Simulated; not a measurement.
# As4S: what a guessed cell relaxes into, part 2 of 3

The task: take a trial cell of As4S to zero force and stress.

DFT PBE, scalar-relativistic, plane waves, PAW. Earlier steps stand in the parts before.

**3. Rough relaxation on the coarse mesh**

File input.yaml:

```yaml
crystal:
  lattice:
    - [-3.41124633, 3.41124633, 3.41124633]
    - [3.41124633, -3.41124633, 3.41124633]
    - [3.41124633, 3.41124633, -3.41124633]
  atoms:
    - { symbol: As, position: [0.0, 0.0, 0.74631286] }
    - { symbol: As, position: [0.74631286, 0.0, 0.0] }
    - { symbol: As, position: [0.0, 0.74631286, 0.0] }
    - { symbol: As, position: [0.25368714, 0.25368714, 0.25368714] }
    - { symbol: S, position: [0.0, 0.0, 0.0] }
basis:
  ecutwfc: 420
kpoints:
  mp_grid: { grid: [4, 4, 4] }
hamiltonian:
  xc: pbe
scf:
  occupations: { method: gaussian, width: 0.1 }
  lower_state_search: "off"
output:
  forces: true
  stress: true
  eigenvalues: true
relax:
  adjacent_minimum: "off"
  f_tol: 0.04
  max_steps: 70
  cell: { stress_tol: 0.4 }
```

On the command line:

```
$ dft run input.yaml --threads 1 --pin off --max-ram 2560MiB --backend cpu --events-out ev --progress --plain --runs-dir out
```

The program printed:

```text
Warning: RAYON_NUM_THREADS=1 ignored (pool sized by the plan → 1); use --threads N
Engine: dft, x86_64-unknown-linux-gnu
Pseudopotentials: kind: paw
Pseudopotential: As, paw, valence charge 15, recommended cutoff 420 eV (normal), As.paw
Pseudopotential: S, paw, valence charge 6, recommended cutoff 420 eV (normal), S.paw
Functional definition: PBE
  parameter kappa = 0.804
  parameter beta = 0.06672455060314922
  exchange = pbe_x(kappa = kappa, mu = beta*pi^2/3)
  correlation = pbe_c(beta = beta)
Crystal: 5 atoms, lattice volume = 158.781 Å³
Basis set: ecut = 420 eV, 3055 PW (Γ), exchange–correlation on 80×80×80 points (8 copies of the dense FFT grid, shifted against one another)
Bands: 40, of which v1, the nominal top of the filled ones, is band 33 counted from 1 (32 counted from 0)
Symmetry: 24 space group operations
Space group: I-43m (ITA 217), of the structure as read, at distance tolerance 5.4e-5 Å
k-points: 8 of 64 (time reversal used)
Non-local potential: As, projectors of the file, l = 0: 2, l = 1: 2, l = 2: 3, l = 3: 1
Non-local potential: S, projectors of the file, l = 0: 2, l = 1: 2, l = 2: 2
PAW form: soft (Blöchl's): semilocal exchange-correlation on the pseudo side does not see the compensation charge
PAW one-centre angular grid: As, 590 points (default); XC on 64 Gauss nodes
PAW one-centre angular grid: S, 110 points (default); XC on 64 Gauss nodes
Initial density: superposition of atomic densities (neutral atoms: chi_scale 0, normalization atom), corrected by the library's trained network
Initial wavefunctions: pseudopotential atomic-orbital guess
Functional: x = pbe(κ = 0.804, μ = 0.2195149727645171), c = pbe(β = 0.06672455060314922)
SCF iter   1: F=—  HF=-20276.344701 eV  |F-HF|=—  |Δ(HF+E_count)|=         —  Δρ=2.27e-2  dr2=2.53e0  ethr=1.77e-3  ⟨swp⟩=7.4  Hψ=1563  notcnv=0
preconditioner: auto → Resta (q_TF=auto, 2.357 Å⁻¹)  ε∞=2.9  [insulator: Δε(μ)=1.875 eV  Ē_g=10.522 eV  σ=0.100 eV  W_gap=1.00  n_scr=42 (ndim 8)  ℏωp=14.4 eV  f_vac=0.227  D(μ)=0.00/eV (n_scr^D=0)  ε∞_Penn≈2.9]
SCF iter   2: F=—  HF=-20275.751299 eV  |F-HF|=—  |Δ(HF+E_count)|=   5.93e-1  Δρ=8.15e-3  dr2=1.86e-1  ethr=1.77e-3  ⟨swp⟩=3.0  Hψ=552  notcnv=0  defer=11
SCF iter   3: F=—  HF=-20275.742825 eV  |F-HF|=—  |Δ(HF+E_count)|=   8.47e-3  Δρ=4.31e-3  dr2=6.43e-2  ethr=2.82e-4  ⟨swp⟩=1.6  Hψ=320  notcnv=0  defer=11
SCF iter   4: F=—  HF=-20275.752105 eV  |F-HF|=—  |Δ(HF+E_count)|=   9.28e-3  Δρ=9.20e-4  dr2=2.05e-3  ethr=9.74e-5  ⟨swp⟩=2.0  Hψ=426  notcnv=0  defer=11
SCF iter   5: F=—  HF=-20275.754321 eV  |F-HF|=—  |Δ(HF+E_count)|=   2.22e-3  Δρ=4.23e-4  dr2=4.11e-4  ethr=3.10e-6  ⟨swp⟩=2.0  Hψ=573  notcnv=0  defer=11
SCF iter   6: F=—  HF=-20275.755274 eV  |F-HF|=—  |Δ(HF+E_count)|=   9.52e-4  Δρ=1.16e-4  dr2=2.59e-5  ethr=6.23e-7  ⟨swp⟩=2.0  Hψ=573  notcnv=0  defer=11
SCF iter   7: F=—  HF=-20275.755385 eV  |F-HF|=—  |Δ(HF+E_count)|=   1.11e-4  Δρ=2.16e-5  dr2=8.95e-7  ethr=3.93e-8  ⟨swp⟩=2.0  Hψ=407  notcnv=0  defer=11
SCF iter   8: F=-20275.755390 eV  HF=-20275.755390 eV  |F-HF|=9.55e-8  |Δ(HF+E_count)|=   4.72e-6  Δρ=3.97e-6  dr2=3.90e-8  ethr=1.52e-10  ⟨swp⟩=12.5  Hψ=1586  notcnv=0
SCF 1 converged in 8 iterations: F = -20275.755390 eV  dr2 = 3.90e-8
relax step   1: F+E_penalty+E_count = -20275.75538975 eV  Δ(F+E_penalty+E_count) = +0.000e0 eV  max|allowed force component| = 3.243e1 eV/Å  Δτ_max = 0.0000 Å  P = +114.866 GPa  Ω = 158.781 Å³  (8 SCF iters, dr2 threshold 1.00e-7 eV, accepted)
Crystal: 5 atoms, lattice volume = 165.230 Å³
Basis set: ecut = 420 eV, 3151 PW (Γ), exchange–correlation on 80×80×80 points (8 copies of the dense FFT grid, shifted against one another)
Initial density: handed on by an earlier stage of this run
Initial wavefunctions: those handed on with the density
SCF iter   1: F=—  HF=-20308.315048 eV  |F-HF|=—  |Δ(HF+E_count)|=         —  Δρ=4.52e-2  dr2=6.18e0  ethr=3.10e-3  ⟨swp⟩=6.4  Hψ=1222  notcnv=0
preconditioner: auto → none  [metal: Δε(μ)=0.071 eV  Ē_g=8.728 eV  σ=0.100 eV  W_gap=0.38  n_scr=42 (ndim 8)  ℏωp=14.2 eV  f_vac=0.265  D(μ)=1.02/eV (n_scr^D=0)]
SCF iter   2: F=—  HF=-20307.420474 eV  |F-HF|=—  |Δ(HF+E_count)|=   8.95e-1  Δρ=2.46e-2  dr2=3.17e0  ethr=3.10e-3  ⟨swp⟩=5.9  Hψ=893  notcnv=0  defer=14
preconditioner: auto → Resta (q_TF=auto, 2.341 Å⁻¹)  ε∞=3.2  [insulator: Δε(μ)=1.079 eV  Ē_g=9.473 eV  σ=0.100 eV  W_gap=1.00  n_scr=42 (ndim 8)  ℏωp=14.2 eV  f_vac=0.242  D(μ)=0.00/eV (n_scr^D=0)  ε∞_Penn≈3.2]
SCF iter   3: F=—  HF=-20306.657620 eV  |F-HF|=—  |Δ(HF+E_count)|=   7.63e-1  Δρ=8.89e-3  dr2=8.25e-2  ethr=3.10e-3  ⟨swp⟩=4.0  Hψ=511  notcnv=0  defer=14
SCF iter   4: F=—  HF=-20306.682068 eV  |F-HF|=—  |Δ(HF+E_count)|=   2.44e-2  Δρ=1.84e-3  dr2=3.48e-3  ethr=1.25e-4  ⟨swp⟩=2.2  Hψ=693  notcnv=0  defer=13
SCF iter   5: F=—  HF=-20306.682493 eV  |F-HF|=—  |Δ(HF+E_count)|=   4.25e-4  Δρ=4.39e-4  dr2=3.79e-4  ethr=5.27e-6  ⟨swp⟩=2.0  Hψ=571  notcnv=0  defer=13
SCF iter   6: F=—  HF=-20306.682200 eV  |F-HF|=—  |Δ(HF+E_count)|=   2.93e-4  Δρ=1.53e-4  dr2=8.76e-5  ethr=5.74e-7  ⟨swp⟩=2.0  Hψ=573  notcnv=0  defer=13
SCF iter   7: F=—  HF=-20306.682211 eV  |F-HF|=—  |Δ(HF+E_count)|=   1.08e-5  Δρ=7.06e-5  dr2=1.38e-5  ethr=1.33e-7  ⟨swp⟩=2.0  Hψ=379  notcnv=0  defer=13
SCF iter   8: F=-20306.682230 eV  HF=-20306.682230 eV  |F-HF|=6.21e-7  |Δ(HF+E_count)|=   1.87e-5  Δρ=1.06e-5  dr2=2.51e-7  ethr=7.58e-10  ⟨swp⟩=11.0  Hψ=1730  notcnv=0
SCF 2 converged in 8 iterations: F = -20306.682230 eV  dr2 = 2.51e-7
relax step   2: F+E_penalty+E_count = -20306.68223015 eV  Δ(F+E_penalty+E_count) = -3.093e1 eV  max|allowed force component| = 1.203e1 eV/Å  Δτ_max = 0.1913 Å  P = +47.618 GPa  Ω = 165.230 Å³  energy of the carried Pulay correction = -1.929e-3 eV  (8 SCF iters, dr2 threshold 5.00e-7 eV, accepted)
Crystal: 5 atoms, lattice volume = 190.191 Å³
Basis set: ecut = 420 eV, 3781 PW (Γ), exchange–correlation on 80×80×80 points (8 copies of the dense FFT grid, shifted against one another)
SCF iter   1: F=—  HF=-20315.741912 eV  |F-HF|=—  |Δ(HF+E_count)|=         —  Δρ=2.14e-2  dr2=2.12e0  ethr=3.10e-3  ⟨swp⟩=6.4  Hψ=1416  notcnv=0
preconditioner: auto → Resta (q_TF=auto, 2.287 Å⁻¹)  ε∞=3.6  [insulator: Δε(μ)=0.232 eV  Ē_g=8.246 eV  σ=0.100 eV  W_gap=0.90  n_scr=42 (ndim 8)  ℏωp=13.2 eV  f_vac=0.292  D(μ)=0.30/eV (n_scr^D=0)  ε∞_Penn≈3.6]
SCF iter   2: F=—  HF=-20315.187810 eV  |F-HF|=—  |Δ(HF+E_count)|=   5.54e-1  Δρ=5.97e-3  dr2=7.66e-2  ethr=3.10e-3  ⟨swp⟩=3.1  Hψ=530  notcnv=0  defer=19
SCF iter   3: F=—  HF=-20315.173026 eV  |F-HF|=—  |Δ(HF+E_count)|=   1.48e-2  Δρ=2.29e-3  dr2=1.03e-2  ethr=1.16e-4  ⟨swp⟩=2.2  Hψ=420  notcnv=0  defer=19
SCF iter   4: F=—  HF=-20315.172160 eV  |F-HF|=—  |Δ(HF+E_count)|=   8.66e-4  Δρ=4.21e-4  dr2=5.27e-4  ethr=1.56e-5  ⟨swp⟩=2.1  Hψ=565  notcnv=0  defer=19
SCF iter   5: F=—  HF=-20315.171923 eV  |F-HF|=—  |Δ(HF+E_count)|=   2.36e-4  Δρ=2.51e-4  dr2=1.47e-4  ethr=7.99e-7  ⟨swp⟩=2.0  Hψ=565  notcnv=0  defer=19
SCF iter   6: F=—  HF=-20315.172091 eV  |F-HF|=—  |Δ(HF+E_count)|=   1.67e-4  Δρ=9.44e-5  dr2=2.57e-5  ethr=2.23e-7  ⟨swp⟩=2.0  Hψ=587  notcnv=0  defer=19
SCF iter   7: F=—  HF=-20315.172092 eV  |F-HF|=—  |Δ(HF+E_count)|=   8.95e-7  Δρ=2.46e-5  dr2=1.96e-6  ethr=3.90e-8  ⟨swp⟩=2.0  Hψ=565  notcnv=0  defer=19
SCF iter   8: F=-20315.172095 eV  HF=-20315.172095 eV  |F-HF|=2.99e-8  |Δ(HF+E_count)|=   3.58e-6  Δρ=7.35e-6  dr2=2.28e-7  ethr=7.58e-10  ⟨swp⟩=13.9  Hψ=1815  notcnv=0
SCF 3 converged in 8 iterations: F = -20315.172095 eV  dr2 = 2.28e-7
relax step   3: F+E_penalty+E_count = -20315.17209523 eV  Δ(F+E_penalty+E_count) = -8.490e0 eV  max|allowed force component| = 5.504e0 eV/Å  Δτ_max = 0.0570 Å  P = +20.331 GPa  Ω = 190.191 Å³  energy of the carried Pulay correction = -8.726e-3 eV  (8 SCF iters, dr2 threshold 5.00e-7 eV, accepted)
[... from here on, the SCF cycles and remarks between the steps are left out ...]
relax step   4: F+E_penalty+E_count = -20319.15615454 eV  Δ(F+E_penalty+E_count) = -3.984e0 eV  max|allowed force component| = 1.377e0 eV/Å  Δτ_max = 0.0859 Å  P = +4.193 GPa  Ω = 218.338 Å³  energy of the carried Pulay correction = -1.532e-2 eV  (9 SCF iters, dr2 threshold 5.00e-7 eV, accepted)
relax step   5: F+E_penalty+E_count = -20319.96568092 eV  Δ(F+E_penalty+E_count) = -8.095e-1 eV  max|allowed force component| = 3.698e-2 eV/Å  Δτ_max = 0.2000 Å  P = -2.471 GPa  Ω = 207.612 Å³  energy of the carried Pulay correction = -1.293e-2 eV  (7 SCF iters, dr2 threshold 5.00e-7 eV, accepted)
relax step   6: F+E_penalty+E_count = -20320.59575197 eV  Δ(F+E_penalty+E_count) = -6.301e-1 eV  max|allowed force component| = 3.358e-1 eV/Å  Δτ_max = 0.1165 Å  P = -3.172 GPa  Ω = 181.336 Å³  energy of the carried Pulay correction = -6.428e-3 eV  (7 SCF iters, dr2 threshold 5.00e-7 eV, accepted)
relax step   7: F+E_penalty+E_count = -20321.59270424 eV  Δ(F+E_penalty+E_count) = -9.970e-1 eV  max|allowed force component| = 5.378e-1 eV/Å  Δτ_max = 0.1404 Å  P = -4.028 GPa  Ω = 157.064 Å³  energy of the carried Pulay correction = +5.269e-4 eV  (6 SCF iters, dr2 threshold 5.00e-7 eV, accepted)
relax step   8: F+E_penalty+E_count = -20322.80206375 eV  Δ(F+E_penalty+E_count) = -1.209e0 eV  max|allowed force component| = 5.911e-1 eV/Å  Δτ_max = 0.1593 Å  P = -4.240 GPa  Ω = 135.501 Å³  energy of the carried Pulay correction = +7.668e-3 eV  (7 SCF iters, dr2 threshold 5.00e-7 eV, accepted)
relax step   9: F+E_penalty+E_count = -20323.73761744 eV  Δ(F+E_penalty+E_count) = -9.356e-1 eV  max|allowed force component| = 4.571e-1 eV/Å  Δτ_max = 0.1621 Å  P = -1.003 GPa  Ω = 115.591 Å³  energy of the carried Pulay correction = +1.526e-2 eV  (6 SCF iters, dr2 threshold 5.00e-7 eV, accepted)
relax step  10: F+E_penalty+E_count = -20323.92994564 eV  Δ(F+E_penalty+E_count) = -1.923e-1 eV  max|allowed force component| = 2.564e-1 eV/Å  Δτ_max = 0.1753 Å  P = +6.978 GPa  Ω = 99.242 Å³  energy of the carried Pulay correction = +2.238e-2 eV  (6 SCF iters, dr2 threshold 5.00e-7 eV, accepted)
relax step  11: F+E_penalty+E_count = -20324.14129428 eV  Δ(F+E_penalty+E_count) = -2.113e-1 eV  max|allowed force component| = 6.335e-3 eV/Å  Δτ_max = 0.1441 Å  P = -1.864 GPa  Ω = 109.823 Å³  energy of the carried Pulay correction = +1.767e-2 eV  (6 SCF iters, dr2 threshold 5.00e-7 eV, accepted)
relax step  12: F+E_penalty+E_count = -20324.15986104 eV  Δ(F+E_penalty+E_count) = -1.857e-2 eV  max|allowed force component| = 3.113e-3 eV/Å  Δτ_max = 0.0172 Å  P = +0.675 GPa  Ω = 105.739 Å³  energy of the carried Pulay correction = +1.944e-2 eV  (5 SCF iters, dr2 threshold 5.00e-7 eV, accepted)
relax step  13: F+E_penalty+E_count = -20324.16153483 eV  Δ(F+E_penalty+E_count) = -1.674e-3 eV  max|allowed force component| = 2.269e-3 eV/Å  Δτ_max = 0.0010 Å  P = -0.005 GPa  Ω = 106.753 Å³  energy of the carried Pulay correction = +1.900e-2 eV  (4 SCF iters, dr2 threshold 5.00e-7 eV, accepted)
Basis set: ecut = 420 eV, 2093 PW (Γ), exchange–correlation on 72×72×72 points (8 copies of the dense FFT grid, shifted against one another)
Initial wavefunctions: pseudopotential atomic-orbital guess (no wavefunctions were taken with the density)
iter 1 solved again at ethr=2.07e-8 eV; its pass at ethr=3.10e-3 eV (dr2=1.36e-5 eV) is discarded
SCF iter   1: F=—  HF=-20324.158410 eV  |F-HF|=—  |Δ(HF+E_count)|=         —  Δρ=1.29e-4  dr2=3.07e-6  ethr=2.07e-8  ⟨swp⟩=3.1  Hψ=1944  notcnv=0
preconditioner: auto → LDOS  [insulator: Δε(μ)=0.157 eV  Ē_g=8.846 eV  σ=0.100 eV  W_gap=0.55  n_scr=18 (ndim 8)  ℏωp=18.3 eV  f_vac=0.021  D(μ)=2.22/eV (n_scr^D=12)  ε∞_Penn≈5.3  β→1.0]
SCF iter   2: F=—  HF=-20324.158407 eV  |F-HF|=—  |Δ(HF+E_count)|=   3.16e-6  Δρ=3.82e-5  dr2=1.17e-6  ethr=4.65e-9  ⟨swp⟩=2.4  Hψ=627  notcnv=0
SCF iter   3: F=—  HF=-20324.158400 eV  |F-HF|=—  |Δ(HF+E_count)|=   6.39e-6  Δρ=1.02e-5  dr2=5.56e-8  ethr=1.78e-9  ⟨swp⟩=2.5  Hψ=631  notcnv=0
SCF iter   4: F=—  HF=-20324.158400 eV  |F-HF|=—  |Δ(HF+E_count)|=   1.50e-7  Δρ=1.94e-6  dr2=1.94e-9  ethr=4.85e-12  ⟨swp⟩=3.2  Hψ=1451  notcnv=0
SCF iter   5: F=-20324.158400 eV  HF=-20324.158400 eV  |F-HF|=5.09e-11  |Δ(HF+E_count)|=  8.84e-10  Δρ=2.12e-7  dr2=4.93e-11  ethr=2.94e-12  ⟨swp⟩=4.0  Hψ=1122  notcnv=0
SCF 14 converged in 5 iterations: F = -20324.158400 eV  dr2 = 4.93e-11
relax step  14: F+E_penalty+E_count = -20324.15840021 eV  Δ(F+E_penalty+E_count) = +3.135e-3 eV  max|allowed force component| = 2.266e-3 eV/Å  Δτ_max = 0.0000 Å  P = -0.068 GPa  Ω = 106.753 Å³  stress off target by 6.76e-2 GPa  SCF on the basis re-selected at this cell (its energy is not comparable with the rows above)  (5 SCF iters)
basis re-selected at this cell: Δ(F+E_penalty+E_count) = +3.135e-3 eV, ΔP = -0.062 GPa vs the last step (what re-selecting the basis moved, of the pressure what is left beyond the Pulay correction that the steps carried, after the strain that the cell walked since its last selection, with what the two solves' SCF thresholds leave and, on support functions, any second-order correction that the steps lacked; it is no measure of the basis error at this ecutwfc). The dense FFT grid was sized anew with the basis: this SCF ran on 36×36×36 points, the steps before it on 40×40×40, so part of this shift can come from that change (see relax.cell in the input reference). This SCF's stress stands 6.76e-2 GPa from its target on what of the cell is left free (relax.cell.stress_tol is 4.00e-1 GPa) and its largest allowed force component is 2.27e-3 eV/Å (relax.f_tol is 4.00e-2 eV/Å): within both
SCF converged after 5 iterations
Free energy (F): -20324.158400 eV
Harris-Foulkes:  -20324.158400 eV  (|F-HF|=5.09e-11)
Internal energy: -20324.147322 eV  (E = F + TS)
E sigma→0 (E₀):  -20324.152861 eV
Entropy (-TS):   -0.011079 eV (-2.216 meV/atom)
Fermi energy:    9.626833 eV
--- Per-component energies (eV) ---
  E_band       = -974.264760
  E_kinetic    = 512.340196
  E_local      = -6990.024407  (includes V_loc(G=0)·N_el)
  E_nonlocal   = -2654.905281
  E_hartree    = 3815.120232
  E_xc         = -412.469655
  E_vxc        = -402.176104  (∫ρ·V_xc dr)
  E_paw        = -7936.435498  (= ΣΔE_a)
  E_vpaw       = 930.260776  (= ΣTr[D̂ρ^β])
  E_aug_tail   = 0.000027  (compensation charges beyond the density's cutoff)
  E_ewald      = -6657.772935
  E_smearing   = -0.011079  (= −TS)
  E_closure    = 0.000000  (closes the sum)
  Σ components = -20324.158400   (vs F -20324.158400, Δ=0.00e0)
--- Forces (eV/Å), atoms counted from 1 ---
  atom   1  As    -0.00226611    -0.00226611     0.00226611
  atom   2  As     0.00226611    -0.00226611    -0.00226611
  atom   3  As    -0.00226611     0.00226611    -0.00226611
  atom   4  As     0.00226611     0.00226611     0.00226611
  atom   5  S     -0.00000000     0.00000000     0.00000000
  max |Σ_I F_I| component: 2.89e-18 eV/Å
--- Stress (GPa, compression-positive) ---
       -0.067556      -0.000000      -0.000000
       -0.000000      -0.067556       0.000000
        0.000000      -0.000000      -0.067556
  P = ⅓ Tr σ = -0.0676 GPa (-0.676 kbar)
--- Band table (eV; the first three rows and the last of 8) ---
  k-point 0: bands = ["-26.5473", "-26.5297", "-26.5297", "-26.5297", "-26.5283", "-26.5283", "-26.5097", "-26.5097", "-26.5097", "-26.4903", "-26.4903", "-26.4903", "-26.4464", "-26.4464", "-26.4292", "-26.4292", "-26.4292", "-26.4202", "-26.4202", "-26.4202", "-6.4153", "-0.5401", "0.1510", "0.1510", "0.1510", "2.4126", "2.4126", "2.4126", "6.1862", "6.1862", "6.1862", "10.7367", "10.7367", "10.7367", "12.1054", "12.1054", "14.1279", "14.8472", "14.8472", "14.8472"]
  k-point 1: bands = ["-26.5444", "-26.5320", "-26.5297", "-26.5295", "-26.5256", "-26.5223", "-26.5124", "-26.5074", "-26.5073", "-26.4953", "-26.4921", "-26.4919", "-26.4438", "-26.4432", "-26.4316", "-26.4288", "-26.4288", "-26.4247", "-26.4218", "-26.4216", "-6.1455", "-1.6729", "-0.4894", "-0.2326", "-0.0617", "2.4818", "3.9083", "4.4553", "6.3375", "6.3506", "7.2778", "9.2879", "9.3429", "10.6642", "12.1004", "12.2583", "13.1844", "13.2330", "13.7401", "14.1846"]
  k-point 2: bands = ["-26.5383", "-26.5376", "-26.5298", "-26.5294", "-26.5191", "-26.5186", "-26.5083", "-26.5081", "-26.5042", "-26.5041", "-26.4947", "-26.4942", "-26.4377", "-26.4375", "-26.4347", "-26.4346", "-26.4279", "-26.4279", "-26.4238", "-26.4235", "-5.7818", "-2.6785", "-0.8805", "-0.3012", "-0.2465", "2.5457", "5.9600", "6.3187", "6.8549", "7.3734", "7.9212", "8.2299", "8.5401", "9.1797", "9.7704", "10.1592", "12.2635", "13.0535", "14.3302", "14.5651"]
  k-point 7: bands = ["-26.5379", "-26.5379", "-26.5379", "-26.5247", "-26.5247", "-26.5247", "-26.5222", "-26.5035", "-26.5035", "-26.5035", "-26.4857", "-26.4857", "-26.4380", "-26.4380", "-26.4380", "-26.4324", "-26.4324", "-26.4324", "-26.4153", "-26.4153", "-5.2292", "-2.3130", "-2.3130", "-2.3130", "2.3339", "4.1848", "4.1848", "7.1179", "7.1179", "7.1179", "7.3372", "7.3372", "7.3372", "8.6842", "12.6327", "12.6327", "12.6327", "13.6679", "13.6679", "13.6679"]
--- Relaxed structure (13 steps of the walk, 13 accepted, 1 SCFs on fresh bases) ---
  F+E_penalty+E_count = -20324.15840021 eV   max|allowed force component| = 2.266e-3 eV/Å   (the final SCF, on the basis selected at the relaxed cell)
  cell:  # Å, volume = 106.7527 Å³
    - [-2.9884063491357757, 2.9884063491357757, 2.9884063491357757]
    - [2.9884063491357757, -2.9884063491357757, 2.9884063491357757]
    - [2.9884063491357757, 2.9884063491357757, -2.9884063491357757]
  atoms:
    - { symbol: As, position: [0.0, 0.0, 0.500876463817682] }
    - { symbol: As, position: [0.500876463817682, 0.0, 0.0] }
    - { symbol: As, position: [0.0, 0.500876463817682, 0.0] }
    - { symbol: As, position: [0.4991235361823178, 0.4991235361823178, 0.4991235361823178] }
    - { symbol: S, position: [0.0, 1.0170613952565615e-18, -2.6443596276670496e-18] }
```

Run time: 98 s. Hardware: 1 thread of Intel Xeon at 2.70GHz, shared host; peak memory 0.4 GiB.

The steps of the relaxation:

```csv
step,E - E(step 1) (eV/cell),largest force component (eV/Å),pressure (GPa),volume (Å³)
1,0.0000,32.4310,114.87,158.78
2,-30.9268,12.0254,47.62,165.23
3,-39.4167,5.5045,20.33,190.19
4,-43.4008,1.3770,4.19,218.34
5,-44.2103,0.0370,-2.47,207.61
6,-44.8404,0.3358,-3.17,181.34
7,-45.8373,0.5378,-4.03,157.06
8,-47.0467,0.5911,-4.24,135.50
9,-47.9822,0.4571,-1.00,115.59
10,-48.1746,0.2564,6.98,99.24
11,-48.3859,0.0063,-1.86,109.82
12,-48.4045,0.0031,0.67,105.74
13,-48.4061,0.0023,-0.01,106.75
14,-48.4030,0.0023,-0.07,106.75
```

Step 1 is the start. Step 14 repeats the geometry before it on a plane-wave basis chosen anew for that cell, so its energy need not be comparable with the rows above.

Lengths and angles in the start's conventional setting:

|  | before | after | change |
| --- | --- | --- | --- |
| a (Å) | 6.822 | 5.977 | -12.4 % |
| b (Å) | 6.822 | 5.977 | -12.4 % |
| c (Å) | 6.822 | 5.977 | -12.4 % |
| volume (Å³/atom) | 31.76 | 21.35 | -32.8 % |
| shortest distance (Å) | 1.499 | 2.583 | +72.4 % |
| space group (0.01 Å) | I-43m | Im-3m | changed |

Forces and stress were held to the start's 24 operations: a distortion of lower symmetry was not tested.

(Continued in part 3 of 3.)
